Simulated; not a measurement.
# SiC: a relaxation

The task, for SiC: relax the bulk.

Program: an electronic-structure code. Level of theory: DFT PBE+D3(BJ), scalar-relativistic, plane waves, PAW. These are calculated values, not measurements.

## (1) The system as given

It takes space group P6_3mc (No. 186, hexagonal). Conventional cell: a = 3.076 Å, b = 3.076 Å, c = 10.071 Å, α = 90.00°, β = 90.00°, γ = 120.00°. Si (site symmetry 3m) has 4 C at 1.88 to 1.89 Å as nearest neighbours. C (site symmetry 3m) has 4 Si at 1.88 to 1.89 Å as nearest neighbours.

As a file:

```cif
data_structure
_symmetry_space_group_name_H-M 'P 1'
_symmetry_Int_Tables_number 1
_cell_length_a 3.0757
_cell_length_b 3.0757
_cell_length_c 10.0706
_cell_angle_alpha 90.000
_cell_angle_beta 90.000
_cell_angle_gamma 120.000
_cell_volume 82.50
loop_
_atom_site_label
_atom_site_type_symbol
_atom_site_fract_x
_atom_site_fract_y
_atom_site_fract_z
_atom_site_occupancy
Si1 Si 0.66667 0.33333 0.93784 1
Si2 Si 0.33333 0.66667 0.43784 1
Si3 Si 0.00000 0.00000 0.68789 1
Si4 Si 0.00000 0.00000 0.18789 1
C1 C 0.66667 0.33333 0.74980 1
C2 C 0.33333 0.66667 0.24980 1
C3 C 0.00000 0.00000 0.50046 1
C4 C 0.00000 0.00000 0.00046 1
```

Source of the structure: the Materials Project (structure only).

## (2) Quick check of gap, pressure and forces

Input file input.yaml:

```yaml
crystal:
  lattice:
    - [3.0756941497, 0.0, 0.0]
    - [-1.5378470748, 2.6636292679, 0.0]
    - [0.0, 0.0, 10.07064648]
  atoms:
    - { symbol: Si, position: [0.66666667, 0.33333333, 0.93784198] }
    - { symbol: Si, position: [0.33333333, 0.66666667, 0.43784198] }
    - { symbol: Si, position: [0.0, 0.0, 0.68789438] }
    - { symbol: Si, position: [0.0, 0.0, 0.18789438] }
    - { symbol: C, position: [0.66666667, 0.33333333, 0.74980259] }
    - { symbol: C, position: [0.33333333, 0.66666667, 0.24980259] }
    - { symbol: C, position: [0.0, 0.0, 0.50046005] }
    - { symbol: C, position: [0.0, 0.0, 0.00046005] }
basis:
  ecutwfc: 420
kpoints:
  mp_grid: { grid: [6, 6, 2] }
hamiltonian:
  xc: pbe
  dispersion: d3bj
scf:
  occupations: { method: gaussian, width: 0.1 }
output:
  forces: true
  stress: true
  eigenvalues: true
```

Started as:

```bash
dft run input.yaml --threads 2 --pin off --max-ram 5120MiB --backend cpu --events-out ev --progress --plain --runs-dir out
```

What it wrote (excerpt; [...] marks lines left out):

```text
Warning: RAYON_NUM_THREADS=2 ignored (pool sized by the plan → 2); use --threads N
[...]
Pseudopotentials: kind: paw
Pseudopotential: Si, paw, valence charge 4, recommended cutoff 420 eV (normal), Si.paw
Pseudopotential: C, paw, valence charge 4, recommended cutoff 420 eV (normal), C.paw
Functional definition: PBE
[...]
Crystal: 8 atoms, lattice volume = 82.504 Å³
Basis set: ecut = 420 eV, 1605 PW (Γ), exchange–correlation on 48×48×144 points (8 copies of the dense FFT grid, shifted against one another)
Bands: 24, of which v1, the nominal top of the filled ones, is band 16 counted from 1 (15 counted from 0)
Symmetry: 12 space group operations
Space group: P63mc (ITA 186), of the structure as read, at distance tolerance 4.4e-5 Å
k-points: 14 of 72
[...]
SCF iter   1: F=—  HF=-3551.021154 eV  |F-HF|=—  |Δ(HF+E_count)|=         —  Δρ=2.49e-3  dr2=5.24e-3  ethr=1.77e-3  ⟨swp⟩=6.1  Hψ=1881  notcnv=0
[...]
SCF iter   6: F=-3551.021315 eV  HF=-3551.021315 eV  |F-HF|=9.25e-9  |Δ(HF+E_count)|=   2.22e-7  Δρ=3.63e-6  dr2=6.72e-9  ethr=3.13e-10  ⟨swp⟩=7.1  Hψ=1361  notcnv=0
[...]
SCF converged after 6 iterations
Free energy (F): -3551.021315 eV
[...]
E sigma→0 (E₀):  -3551.021315 eV
Fermi energy:    10.702786 eV
[...]
--- Forces (eV/Å), atoms counted from 1 ---
  atom   1  Si     0.00000000    -0.00000000     0.00055137
  atom   2  Si    -0.00000000     0.00000000     0.00055137
  atom   3  Si    -0.00000000     0.00000000     0.00598875
  atom   4  Si     0.00000000    -0.00000000     0.00598875
  atom   5  C      0.00000000     0.00000000    -0.00129947
  atom   6  C     -0.00000000     0.00000000    -0.00129947
  atom   7  C      0.00000000    -0.00000000    -0.00524893
  atom   8  C      0.00000000     0.00000000    -0.00524893
[...]
--- Stress (GPa, compression-positive) ---
       -0.687456       0.000000       0.000000
        0.000000      -0.687456      -0.000000
        0.000000      -0.000000      -0.933824
  P = ⅓ Tr σ = -0.7696 GPa (-7.696 kbar)
--- Band table (eV; the first three rows and the last of 14) ---
  k-point 0: bands = ["-5.9167", "-4.7368", "-4.6998", "-2.3391", "0.9610", "5.2022", "5.2434", "8.4044", "8.4044", "8.8657", "8.8657", "9.0079", "9.0079", "9.5392", "9.5917", "9.5917", "14.6998", "15.2785", "15.8932", "15.9238", "16.5819", "16.5819"]
[...]
```

It took 2.3 s on 2 threads of Intel Xeon at 2.70GHz, shared host; peak memory 0.33 GiB.

The probe gives pressure -0.8 GPa, largest force 0.01 eV/Å, gap on this mesh 2.22 eV. By this gap the next run takes a mesh of 12×12×4 and a smearing of 0.02 eV.

## (3) The relaxation

input.yaml, as its differences from that of step 2:

```diff
@@ -17,3 +17,3 @@
 kpoints:
-  mp_grid: { grid: [6, 6, 2] }
+  mp_grid: { grid: [12, 12, 4] }
 hamiltonian:
@@ -22,3 +22,3 @@
 scf:
-  occupations: { method: gaussian, width: 0.1 }
+  occupations: { method: gaussian, width: 0.02 }
 output:
@@ -27 +27,6 @@
   eigenvalues: true
+relax:
+  adjacent_minimum: "off"
+  f_tol: 0.005
+  max_steps: 80
+  cell: { stress_tol: 0.05 }
```

Started as:

```bash
dft run input.yaml --threads 2 --pin off --max-ram 5120MiB --backend cpu --events-out ev --progress --plain --runs-dir out
```

What it wrote (excerpt; [...] marks lines left out):

```text
Warning: RAYON_NUM_THREADS=2 ignored (pool sized by the plan → 2); use --threads N
[...]
Pseudopotentials: kind: paw
Pseudopotential: Si, paw, valence charge 4, recommended cutoff 420 eV (normal), Si.paw
Pseudopotential: C, paw, valence charge 4, recommended cutoff 420 eV (normal), C.paw
Functional definition: PBE
[...]
Crystal: 8 atoms, lattice volume = 82.504 Å³
Basis set: ecut = 420 eV, 1605 PW (Γ), exchange–correlation on 48×48×144 points (8 copies of the dense FFT grid, shifted against one another)
Bands: 24, of which v1, the nominal top of the filled ones, is band 16 counted from 1 (15 counted from 0)
Symmetry: 12 space group operations
Space group: P63mc (ITA 186), of the structure as read, at distance tolerance 4.4e-5 Å
k-points: 57 of 576 (time reversal used)
[...]
  cell:  # Å, volume = 82.2110 Å³
    - [3.0723190939794893, -2.8835805157213465e-11, -3.7974493407249654e-19]
    - [-1.5361595469647722, 2.660706383932646, 2.0966866489562037e-19]
    - [-1.2433866299723034e-18, 7.484544216534444e-20, 10.056963137652144]
  atoms:
    - { symbol: Si, position: [0.6666666666666665, 0.33333333333333326, 0.9378180619473052] }
    - { symbol: Si, position: [0.3333333333333333, 0.6666666666666665, 0.43781806194730516] }
    - { symbol: Si, position: [5.890547750701636e-22, 6.114827573429474e-33, 0.6878976208672528] }
    - { symbol: Si, position: [5.89054775071259e-22, 6.982248364788256e-33, 0.18789762086725284] }
    - { symbol: C, position: [0.6666666666666665, 0.33333333333333326, 0.7498260187300834] }
    - { symbol: C, position: [0.3333333333333333, 0.6666666666666665, 0.2498260187300834] }
    - { symbol: C, position: [-5.001162909403415e-22, -5.7266323190139216e-33, 0.5004572984553584] }
    - { symbol: C, position: [-5.001162909389828e-22, -5.3281353259813506e-33, 0.00045729845535841794] }
```

Wall time 46 s (2 threads of Intel Xeon at 2.70GHz, shared host); peak memory 0.43 GiB.

Step by step:

```
step  energy from step 1 (eV/cell)  largest force component (eV/Å)  pressure (GPa)  volume (Å³)
   1                        0.0000                          0.0060           -0.78        82.50
   2                       -0.0008                          0.0048           -0.36        82.35
   3                       -0.0012                          0.0007            0.01        82.21
   4                       -0.0007                          0.0007            0.00        82.21
   5                       -0.0007                          0.0045            0.00        82.21
   6                       -0.0007                          0.0045            0.00        82.21
```

Step 1 is the start. Steps 4, 6 each repeat the geometry before them on a plane-wave basis chosen anew, so the energy can jump there without any move.

|  | before | after | change |
| --- | --- | --- | --- |
| a (Å) | 3.076 | 3.072 | -0.1 % |
| b (Å) | 3.076 | 3.072 | -0.1 % |
| c (Å) | 10.071 | 10.057 | -0.1 % |
| volume (Å³/atom) | 10.31 | 10.28 | -0.4 % |
| shortest distance (Å) | 1.882 | 1.880 | -0.1 % |
| space group (0.01 Å) | P6_3mc | P6_3mc | same |

The run keeps the 12 symmetry operations of the start, so it could not have lowered the symmetry.

## (4) Outcome

| quantity | value |
| --- | --- |
| bulk: relaxed cell | a = 3.072 Å, b = 3.072 Å, c = 10.057 Å, α = 90.00°, β = 90.00°, γ = 120.00° |
| bulk: space group (0.01 Å) | P6_3mc (No. 186) |
| bulk: volume | 10.28 Å³/atom |

What this shows: Relaxation left the bulk's volume within 0.5 % of the start.
